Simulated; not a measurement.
# KBe5C2: one candidate of a structure search, part 2 of 3

The task: take a trial cell of KBe5C2 to zero force and stress.

DFT PBE, scalar-relativistic, plane waves, PAW. The steps go on from the part before.

## (4) Full relaxation

Input file input.yaml:

```yaml
crystal:
  lattice:
    - [5.79414666, 0.0, 0.0]
    - [-2.89707333, 5.0178782, 0.0]
    - [0.0, 0.0, 3.4868318]
  atoms:
    - { symbol: K, position: [0.0, 0.0, 0.0] }
    - { symbol: Be, position: [0.33333333, 0.66666667, 0.0] }
    - { symbol: Be, position: [0.0, 0.5, 0.5] }
    - { symbol: Be, position: [0.5, 0.5, 0.5] }
    - { symbol: Be, position: [0.5, 0.0, 0.5] }
    - { symbol: Be, position: [0.66666667, 0.33333333, 0.0] }
    - { symbol: C, position: [0.33333333, 0.66666667, 0.5] }
    - { symbol: C, position: [0.66666667, 0.33333333, 0.5] }
basis:
  ecutwfc: 420
kpoints:
  mp_grid: { grid: [6, 6, 12] }
hamiltonian:
  xc: pbe
scf:
  occupations: { method: gaussian, width: 0.1 }
output:
  forces: true
  stress: true
  eigenvalues: true
  write_density: true
  write_potential: true
  elf: true
  volumetric_format: npy
relax:
  adjacent_minimum: "off"
  f_tol: 0.01
  max_steps: 80
  cell: { stress_tol: 0.05 }
```

Command:

```console
$ dft run input.yaml --threads 1 --pin off --max-ram 2048MiB --backend cpu --events-out ev --progress --plain --runs-dir out
```

The program printed:

```text
Warning: RAYON_NUM_THREADS=1 ignored (pool sized by the plan → 1); use --threads N
Engine: dft, x86_64-unknown-linux-gnu
Pseudopotentials: kind: paw
Pseudopotential: K, paw, valence charge 9, recommended cutoff 420 eV (normal), K.paw
Pseudopotential: Be, paw, valence charge 2, recommended cutoff 420 eV (normal), Be.paw
Pseudopotential: C, paw, valence charge 4, recommended cutoff 420 eV (normal), C.paw
Functional definition: PBE
  parameter kappa = 0.804
  parameter beta = 0.06672455060314922
  exchange = pbe_x(kappa = kappa, mu = beta*pi^2/3)
  correlation = pbe_c(beta = beta)
Crystal: 8 atoms, lattice volume = 101.377 Å³
Basis set: ecut = 420 eV, 1979 PW (Γ), exchange–correlation on 80×80×48 points (8 copies of the dense FFT grid, shifted against one another)
Bands: 22, of which v1, the nominal top of the filled ones, is band 14 counted from 1 (13 counted from 0)
Symmetry: 24 space group operations
Space group: P6/mmm (ITA 191), of the structure as read, at distance tolerance 4.7e-5 Å
k-points: 49 of 432
Non-local potential: K, projectors of the file, l = 0: 3, l = 1: 2, l = 2: 2
Non-local potential: Be, projectors of the file, l = 0: 2, l = 1: 2, l = 2: 1
Non-local potential: C, projectors of the file, l = 0: 2, l = 1: 2, l = 2: 1
PAW form: soft (Blöchl's): semilocal exchange-correlation on the pseudo side does not see the compensation charge
PAW one-centre angular grid: K, 110 points (default); XC on 64 Gauss nodes
PAW one-centre angular grid: Be, 110 points (default); XC on 64 Gauss nodes
PAW one-centre angular grid: C, 110 points (default); XC on 64 Gauss nodes
Initial density: superposition of atomic densities (neutral atoms: chi_scale 0, normalization atom), corrected by the library's trained network
Initial wavefunctions: pseudopotential atomic-orbital guess
Functional: x = pbe(κ = 0.804, μ = 0.2195149727645171), c = pbe(β = 0.06672455060314922)
SCF iter   1: F=—  HF=-2500.905383 eV  |F-HF|=—  |Δ(HF+E_count)|=         —  Δρ=7.04e-3  dr2=5.43e-2  ethr=1.77e-3  ⟨swp⟩=6.7  Hψ=6118  notcnv=0
preconditioner: auto → Kerker (q_TF=auto, 2.188 Å⁻¹)  [metal: Δε(μ)=0.025 eV  Ē_g=11.407 eV  σ=0.100 eV  W_gap=0.14  n_scr=14 (ndim 8)  ℏωp=18.4 eV  f_vac=0.000  D(μ)=2.09/eV (n_scr^D=8)]
SCF iter   2: F=—  HF=-2500.895716 eV  |F-HF|=—  |Δ(HF+E_count)|=   9.67e-3  Δρ=2.99e-3  dr2=1.53e-2  ethr=2.01e-4  ⟨swp⟩=2.2  Hψ=1870  notcnv=0  defer=1
SCF iter   3: F=—  HF=-2500.893778 eV  |F-HF|=—  |Δ(HF+E_count)|=   1.94e-3  Δρ=1.38e-3  dr2=5.09e-3  ethr=5.66e-5  ⟨swp⟩=1.1  Hψ=956  notcnv=0  defer=1
SCF iter   4: F=—  HF=-2500.892468 eV  |F-HF|=—  |Δ(HF+E_count)|=   1.31e-3  Δρ=2.98e-4  dr2=9.63e-5  ethr=1.88e-5  ⟨swp⟩=2.9  Hψ=1499  notcnv=0  defer=1
SCF iter   5: F=—  HF=-2500.892667 eV  |F-HF|=—  |Δ(HF+E_count)|=   1.99e-4  Δρ=6.87e-5  dr2=5.68e-6  ethr=3.57e-7  ⟨swp⟩=2.9  Hψ=1557  notcnv=0  defer=1
SCF iter   6: F=—  HF=-2500.892670 eV  |F-HF|=—  |Δ(HF+E_count)|=   3.53e-6  Δρ=1.57e-5  dr2=6.70e-7  ethr=2.11e-8  ⟨swp⟩=2.5  Hψ=1530  notcnv=0  defer=6
SCF iter   7: F=-2500.892670 eV  HF=-2500.892670 eV  |F-HF|=1.78e-8  |Δ(HF+E_count)|=   1.94e-8  Δρ=4.94e-6  dr2=6.04e-8  ethr=3.70e-10  ⟨swp⟩=12.6  Hψ=7484  notcnv=0
SCF 1 converged in 7 iterations: F = -2500.892670 eV  dr2 = 6.04e-8
relax step   1: F+E_penalty+E_count = -2500.89267045 eV  Δ(F+E_penalty+E_count) = +0.000e0 eV  max|allowed force component| = 1.006e-16 eV/Å  Δτ_max = 0.0000 Å  P = +1.802 GPa  Ω = 101.377 Å³  (7 SCF iters, dr2 threshold 1.00e-7 eV, accepted)
Crystal: 8 atoms, lattice volume = 102.769 Å³
Basis set: ecut = 420 eV, 2027 PW (Γ), exchange–correlation on 80×80×48 points (8 copies of the dense FFT grid, shifted against one another)
Initial density: handed on by an earlier stage of this run
Initial wavefunctions: those handed on with the density
iter 1 solved again at ethr=6.49e-5 eV; its pass at ethr=3.10e-3 eV (dr2=1.75e-2 eV) is discarded
SCF iter   1: F=—  HF=-2500.968015 eV  |F-HF|=—  |Δ(HF+E_count)|=         —  Δρ=3.34e-3  dr2=1.69e-2  ethr=6.49e-5  ⟨swp⟩=1.0  Hψ=6152  notcnv=0
preconditioner: auto → Kerker (q_TF=auto, 2.183 Å⁻¹)  [metal: Δε(μ)=0.041 eV  Ē_g=11.395 eV  σ=0.100 eV  W_gap=0.23  n_scr=14 (ndim 8)  ℏωp=18.3 eV  f_vac=0.000  D(μ)=2.25/eV (n_scr^D=8)]
SCF iter   2: F=—  HF=-2500.964490 eV  |F-HF|=—  |Δ(HF+E_count)|=   3.53e-3  Δρ=1.54e-3  dr2=4.30e-3  ethr=6.26e-5  ⟨swp⟩=2.1  Hψ=1469  notcnv=0
SCF iter   3: F=—  HF=-2500.963472 eV  |F-HF|=—  |Δ(HF+E_count)|=   1.02e-3  Δρ=4.86e-4  dr2=9.24e-4  ethr=1.59e-5  ⟨swp⟩=1.3  Hψ=1139  notcnv=0
SCF iter   4: F=—  HF=-2500.963251 eV  |F-HF|=—  |Δ(HF+E_count)|=   2.21e-4  Δρ=1.84e-4  dr2=9.19e-5  ethr=3.42e-6  ⟨swp⟩=2.3  Hψ=1322  notcnv=0
SCF iter   5: F=—  HF=-2500.963339 eV  |F-HF|=—  |Δ(HF+E_count)|=   8.80e-5  Δρ=3.80e-5  dr2=1.65e-6  ethr=3.40e-7  ⟨swp⟩=2.8  Hψ=1623  notcnv=0
SCF iter   6: F=-2500.963340 eV  HF=-2500.963340 eV  |F-HF|=5.24e-9  |Δ(HF+E_count)|=   3.19e-7  Δρ=1.07e-5  dr2=1.73e-7  ethr=2.96e-9  ⟨swp⟩=10.5  Hψ=7440  notcnv=0
SCF 2 converged in 6 iterations: F = -2500.963340 eV  dr2 = 1.73e-7
relax step   2: F+E_penalty+E_count = -2500.96333958 eV  Δ(F+E_penalty+E_count) = -7.067e-2 eV  max|allowed force component| = 1.353e-16 eV/Å  Δτ_max = 0.0000 Å  P = +0.799 GPa  Ω = 102.769 Å³  energy of the carried Pulay correction = -1.026e-3 eV  (6 SCF iters, dr2 threshold 8.00e-7 eV, accepted)
Crystal: 8 atoms, lattice volume = 103.900 Å³
Basis set: ecut = 420 eV, 2051 PW (Γ), exchange–correlation on 80×80×48 points (8 copies of the dense FFT grid, shifted against one another)
iter 1 solved again at ethr=5.30e-5 eV; its pass at ethr=3.10e-3 eV (dr2=1.43e-2 eV) is discarded
SCF iter   1: F=—  HF=-2500.994311 eV  |F-HF|=—  |Δ(HF+E_count)|=         —  Δρ=3.38e-3  dr2=1.39e-2  ethr=5.30e-5  ⟨swp⟩=1.0  Hψ=6289  notcnv=0
preconditioner: auto → Kerker (q_TF=auto, 2.179 Å⁻¹)  [metal: Δε(μ)=0.050 eV  Ē_g=11.366 eV  σ=0.100 eV  W_gap=0.26  n_scr=14 (ndim 8)  ℏωp=18.2 eV  f_vac=0.000  D(μ)=1.90/eV (n_scr^D=6)]
SCF iter   2: F=—  HF=-2500.991200 eV  |F-HF|=—  |Δ(HF+E_count)|=   3.11e-3  Δρ=1.70e-3  dr2=3.90e-3  ethr=5.14e-5  ⟨swp⟩=2.0  Hψ=1452  notcnv=0
SCF iter   3: F=—  HF=-2500.990146 eV  |F-HF|=—  |Δ(HF+E_count)|=   1.05e-3  Δρ=3.93e-4  dr2=6.15e-4  ethr=1.44e-5  ⟨swp⟩=2.3  Hψ=1557  notcnv=0
SCF iter   4: F=—  HF=-2500.990063 eV  |F-HF|=—  |Δ(HF+E_count)|=   8.24e-5  Δρ=1.77e-4  dr2=1.18e-4  ethr=2.28e-6  ⟨swp⟩=1.4  Hψ=1106  notcnv=0
SCF iter   5: F=—  HF=-2500.990025 eV  |F-HF|=—  |Δ(HF+E_count)|=   3.83e-5  Δρ=3.98e-5  dr2=1.91e-6  ethr=4.39e-7  ⟨swp⟩=2.9  Hψ=1640  notcnv=0
SCF iter   6: F=-2500.990025 eV  HF=-2500.990025 eV  |F-HF|=1.95e-8  |Δ(HF+E_count)|=   4.31e-7  Δρ=1.06e-5  dr2=1.77e-7  ethr=2.96e-9  ⟨swp⟩=10.7  Hψ=7550  notcnv=0
SCF 3 converged in 6 iterations: F = -2500.990025 eV  dr2 = 1.77e-7
relax step   3: F+E_penalty+E_count = -2500.99002548 eV  Δ(F+E_penalty+E_count) = -2.669e-2 eV  max|allowed force component| = 1.966e-17 eV/Å  Δτ_max = 0.0000 Å  P = +0.221 GPa  Ω = 103.900 Å³  energy of the carried Pulay correction = -1.857e-3 eV  (6 SCF iters, dr2 threshold 8.00e-7 eV, accepted)
[... 9 lines left out ...]
relax step   4: F+E_penalty+E_count = -2500.99008567 eV  Δ(F+E_penalty+E_count) = -6.019e-5 eV  max|allowed force component| = 9.252e-17 eV/Å  Δτ_max = 0.0000 Å  P = +0.010 GPa  Ω = 104.147 Å³  energy of the carried Pulay correction = -2.032e-3 eV  (5 SCF iters, dr2 threshold 4.01e-7 eV, accepted)
[... 9 lines left out ...]
relax step   5: F+E_penalty+E_count = -2500.99310500 eV  Δ(F+E_penalty+E_count) = -3.019e-3 eV  max|allowed force component| = 6.476e-17 eV/Å  Δτ_max = 0.0000 Å  P = +0.048 GPa  Ω = 104.147 Å³  stress off target by 7.66e-2 GPa  SCF on the basis re-selected at this cell (its energy is not comparable with the rows above)  (5 SCF iters)
[... 10 lines left out ...]
relax step   6: F+E_penalty+E_count = -2500.99307526 eV  Δ(F+E_penalty+E_count) = +2.974e-5 eV  max|allowed force component| = 3.585e-17 eV/Å  Δτ_max = 0.0000 Å  P = +0.001 GPa  Ω = 104.217 Å³  energy of the carried Pulay correction = -4.911e-5 eV  (5 SCF iters, dr2 threshold 1.47e-8 eV, accepted)
iter 1 solved again at ethr=1.91e-7 eV; its pass at ethr=3.10e-3 eV (dr2=5.16e-5 eV) is discarded
SCF iter   1: F=—  HF=-2500.993074 eV  |F-HF|=—  |Δ(HF+E_count)|=         —  Δρ=3.50e-6  dr2=6.43e-9  ethr=1.91e-7  ⟨swp⟩=3.2  Hψ=8843  notcnv=0
eigensolver tolerance schedule: the retry pair's looser diagonalisation over-reported the residual by 8023.70 of it (diagonalisation noise at 0.98 of the residual, at the tolerance the schedule requests for it); recorded, not acted on — ethr = c·dr2/N_el stays at c = 1.0e-1
preconditioner: auto → Kerker (q_TF=auto, 2.178 Å⁻¹)  [metal: Δε(μ)=0.058 eV  Ē_g=11.358 eV  σ=0.100 eV  W_gap=0.31  n_scr=14 (ndim 8)  ℏωp=18.2 eV  f_vac=0.000  D(μ)=1.93/eV (n_scr^D=6)]
SCF iter   2: F=—  HF=-2500.993130 eV  |F-HF|=—  |Δ(HF+E_count)|=   5.52e-5  Δρ=2.04e-6  dr2=2.20e-9  ethr=2.38e-11  ⟨swp⟩=3.0  Hψ=2272  notcnv=0
SCF iter   3: F=—  HF=-2500.993130 eV  |F-HF|=—  |Δ(HF+E_count)|=  6.02e-10  Δρ=1.38e-6  dr2=1.10e-9  ethr=8.16e-12  ⟨swp⟩=1.0  Hψ=1078  notcnv=0
SCF iter   4: F=-2500.993130 eV  HF=-2500.993130 eV  |F-HF|=7.28e-12  |Δ(HF+E_count)|=  5.62e-10  Δρ=3.21e-7  dr2=6.92e-11  ethr=1.00e-12  ⟨swp⟩=5.7  Hψ=5451  notcnv=0
SCF 7 converged in 4 iterations: F = -2500.993130 eV  dr2 = 6.92e-11
relax step   7: F+E_penalty+E_count = -2500.99312969 eV  Δ(F+E_penalty+E_count) = -5.443e-5 eV  max|allowed force component| = 3.469e-17 eV/Å  Δτ_max = 0.0000 Å  P = +0.001 GPa  Ω = 104.217 Å³  stress off target by 2.22e-3 GPa  SCF on the basis re-selected at this cell (its energy is not comparable with the rows above)  (4 SCF iters)
basis re-selected at this cell: Δ(F+E_penalty+E_count) = -5.443e-5 eV, ΔP = +0.000 GPa vs the last step (what re-selecting the basis moved, of the pressure what is left beyond the Pulay correction that the steps carried, after the strain that the cell walked since its last selection, with what the two solves' SCF thresholds leave and, on support functions, any second-order correction that the steps lacked; it is no measure of the basis error at this ecutwfc). This SCF's stress stands 2.22e-3 GPa from its target on what of the cell is left free (relax.cell.stress_tol is 5.00e-2 GPa) and its largest allowed force component is 3.47e-17 eV/Å (relax.f_tol is 1.00e-2 eV/Å): within both
SCF converged after 4 iterations
Free energy (F): -2500.993130 eV
Harris-Foulkes:  -2500.993130 eV  (|F-HF|=7.28e-12)
Internal energy: -2500.983501 eV  (E = F + TS)
E sigma→0 (E₀):  -2500.988315 eV
Entropy (-TS):   -0.009629 eV (-1.204 meV/atom)
Fermi energy:    6.659638 eV
--- Per-component energies (eV) ---
  E_band       = -102.723825
  E_kinetic    = 530.660643
  E_local      = -880.762034  (includes V_loc(G=0)·N_el)
  E_nonlocal   = 91.499095
  E_hartree    = 294.257068
  E_xc         = -326.608815
  E_vxc        = -383.288263  (∫ρ·V_xc dr)
  E_paw        = -1278.143321  (= ΣΔE_a)
  E_vpaw       = -49.347268  (= ΣTr[D̂ρ^β])
  E_aug_tail   = 0.000009  (compensation charges beyond the density's cutoff)
  E_ewald      = -931.886145
  E_smearing   = -0.009629  (= −TS)
  E_closure    = 0.000000  (closes the sum)
  Σ components = -2500.993130   (vs F -2500.993130, Δ=0.00e0)
--- Forces (eV/Å), atoms counted from 1 ---
  atom   1  K      0.00000000     0.00000000     0.00000000
  atom   2  Be     0.00000000    -0.00000000     0.00000000
  atom   3  Be    -0.00000000    -0.00000000     0.00000000
  atom   4  Be    -0.00000000     0.00000000     0.00000000
  atom   5  Be     0.00000000     0.00000000     0.00000000
  atom   6  Be    -0.00000000     0.00000000     0.00000000
  atom   7  C      0.00000000     0.00000000     0.00000000
  atom   8  C      0.00000000    -0.00000000     0.00000000
  max |Σ_I F_I| component: 1.85e-17 eV/Å
--- Stress (GPa, compression-positive) ---
        0.002223      -0.000000      -0.000000
       -0.000000       0.002223      -0.000000
        0.000000      -0.000000      -0.000348
  P = ⅓ Tr σ = 0.0014 GPa (0.014 kbar)
--- Band table (eV; the first three rows and the last of 49) ---
  k-point 0: bands = ["-25.4996", "-9.0293", "-9.0293", "-8.7725", "-6.8409", "-6.2448", "0.0333", "0.0333", "0.9479", "0.9479", "1.0430", "1.9959", "5.0588", "7.6364", "7.6364", "8.1737", "9.7579", "9.7579", "10.8732", "10.8732", "11.6671", "11.8126"]
  k-point 1: bands = ["-25.4951", "-9.0226", "-9.0226", "-8.8201", "-6.8098", "-6.2366", "0.1012", "0.1012", "0.8421", "0.9912", "0.9912", "1.9358", "5.2714", "7.6425", "7.6425", "8.3371", "8.8887", "8.8887", "11.5034", "11.5034", "11.8547", "11.8670"]
  k-point 2: bands = ["-25.4828", "-9.0043", "-9.0043", "-8.9470", "-6.7228", "-6.2139", "0.3022", "0.3022", "0.3622", "1.1146", "1.1146", "1.7773", "5.8011", "7.6154", "7.6154", "7.6563", "7.6563", "8.7498", "11.1070", "11.1070", "12.0232", "12.0908"]
  k-point 48: bands = ["-25.4314", "-9.4162", "-8.9369", "-8.9369", "-6.2333", "-6.2333", "-0.2226", "-0.2226", "1.0659", "1.6786", "1.6786", "2.5222", "3.7445", "6.3913", "6.3913", "8.2375", "8.8748", "8.8748", "10.1055", "10.4236", "10.4236", "10.4684"]
--- Relaxed structure (5 steps of the walk, 5 accepted, 2 SCFs on fresh bases) ---
  F+E_penalty+E_count = -2500.99312969 eV   max|allowed force component| = 3.469e-17 eV/Å   (the final SCF, on the basis selected at the relaxed cell)
  cell:  # Å, volume = 104.2173 Å³
    - [5.935846237277494, -7.977408817850533e-35, 0.0]
    - [-2.967923118638747, 5.140593634440583, 0.0]
    - [0.0, 0.0, 3.4154168255414317]
  atoms:
    - { symbol: K, position: [1.6871748342451311e-35, -4.0655256688809976e-35, 0.0] }
    - { symbol: Be, position: [0.33333333333333337, 0.6666666666666667, 0.0] }
    - { symbol: Be, position: [5.551115123125783e-17, 0.5000000000000001, 0.5] }
    - { symbol: Be, position: [0.5, 0.5000000000000001, 0.5] }
    - { symbol: Be, position: [0.5, 1.2918726311072403e-35, 0.5] }
    - { symbol: Be, position: [0.6666666666666667, 0.33333333333333337, 0.0] }
    - { symbol: C, position: [0.33333333333333337, 0.6666666666666667, 0.5] }
    - { symbol: C, position: [0.6666666666666667, 0.33333333333333337, 0.5] }
```

Run time: 35 s. Hardware: 1 thread of Intel Xeon Platinum 8375C at 2.90GHz (Ice Lake), shared host; peak memory 0.48 GiB.

The steps of the relaxation:

| step | E - E(step 1) (eV/cell) | largest force component (eV/Å) | pressure (GPa) | volume (Å³) |
| --- | --- | --- | --- | --- |
| 1 | 0.0000 | 0.0000 | 1.80 | 101.38 |
| 2 | -0.0707 | 0.0000 | 0.80 | 102.77 |
| 3 | -0.0974 | 0.0000 | 0.22 | 103.90 |
| 4 | -0.0974 | 0.0000 | 0.01 | 104.15 |
| 5 | -0.1004 | 0.0000 | 0.05 | 104.15 |
| 6 | -0.1004 | 0.0000 | 0.00 | 104.22 |
| 7 | -0.1005 | 0.0000 | 0.00 | 104.22 |

Step 1 is the start. Steps 5, 7 each repeat the geometry before them on a plane-wave basis chosen anew, so the energy can jump there without any move.

|  | before | after | change |
| --- | --- | --- | --- |
| a (Å) | 5.794 | 5.936 | +2.4 % |
| b (Å) | 5.794 | 5.936 | +2.4 % |
| c (Å) | 3.487 | 3.415 | -2.0 % |
| volume (Å³/atom) | 12.67 | 13.03 | +2.8 % |
| shortest distance (Å) | 1.673 | 1.708 | +2.1 % |
| space group (0.01 Å) | P6/mmm | P6/mmm | same |

The run keeps the 24 symmetry operations of the start, so it could not have lowered the symmetry.

Density in a lattice plane of the grid's cell (edges 5.94 and 5.94 Å, at 0.500 of the third edge), which holds Be and C.

Ten even steps from ' ' (0.04 e/Å³) to '@' (1.78 e/Å³):
```
                                                
                  ..::::....                    
              ..::------::..                    
            ..::==++++==::..                    
          ..--++##%%##++::..                    
        ..--**%%@@@@%%++::..                    
      ..--++%%@@@@@@##==::..                    
    ..::==**%%@@@@##++--..                      
    ..::--++++**++==--..      ................  
    ..::::::::::::::..      ..::::::::::::::..  
    ................      ..--==++**++++--::..  
                        ..--++##@@@@%%**==::..  
                      ..::==##@@@@@@%%++--..    
                      ..::++%%@@@@%%**--..      
                      ..::++##%%##++--..        
                      ..::==++++==::..          
                      ..::------::..            
                      ....::::..                
                                                
                                                
```
Columns run along the first of these edges and rows up along the second, over one cell in 24 and 20 even steps from the bottom left corner. Atoms in the plane (fractional): Be at (1.00, 0.50), Be at (0.50, 0.50), Be at (0.50, 0.00), C at (0.33, 0.67), C at (0.67, 0.33).

ELF in the same plane.

Ten even steps from ' ' (0.00) to '@' (0.86):
```
        ......::::..      ....::::......        
      ....::--==++**********++--::......        
  ......::--++##%%@@@@@@@@##++--::........      
......::--++##%%@@@@@@@@%%##++--::..............
....::==++##%%%%##**##%%%%##++--::..............
..::--**%%%%%%==....++%%%%##++--::..............
....==##@@@@**::  --%%@@@@**--....::--------::::
    ==%%@@@@##==++%%@@@@**..    --==++++++++--..
    --%%@@@@%%%%@@@@%%==      --**##########==  
    --%%@@%%%%%%@@%%--      --%%@@%%%%%%@@%%--  
    ==##########**--      ==%%@@@@%%%%@@@@%%--  
  ..--++++++++==--    ..**@@@@%%++==##@@@@%%==  
..::::--------::....--**@@@@%%--  ::**@@@@##==..
................::--++##%%%%++....==%%%%%%**--::
................::--++##%%%%##**##%%%%##++==::..
................::--++##%%@@@@@@@@%%##++--::....
        ........::--++##@@@@@@@@%%##++--::......
          ......::--++**********++==--::....    
          ......::::....      ..::::......      
        ..........              ..........      
```
Columns run along the first of these edges and rows up along the second, over one cell in 24 and 20 even steps from the bottom left corner. Atoms in the plane (fractional): Be at (1.00, 0.50), Be at (0.50, 0.50), Be at (0.50, 0.00), C at (0.33, 0.67), C at (0.67, 0.33).

Both are smooth fields of the valence electrons: close to the nuclei they are not physical.

The highest ELF values outside the cores: 0.86 on the C–Be line, 0.9 Å from C; 0.54 beside Be, off the lines to its neighbours, 1.3 Å from Be.

(Continued in part 3 of 3.)
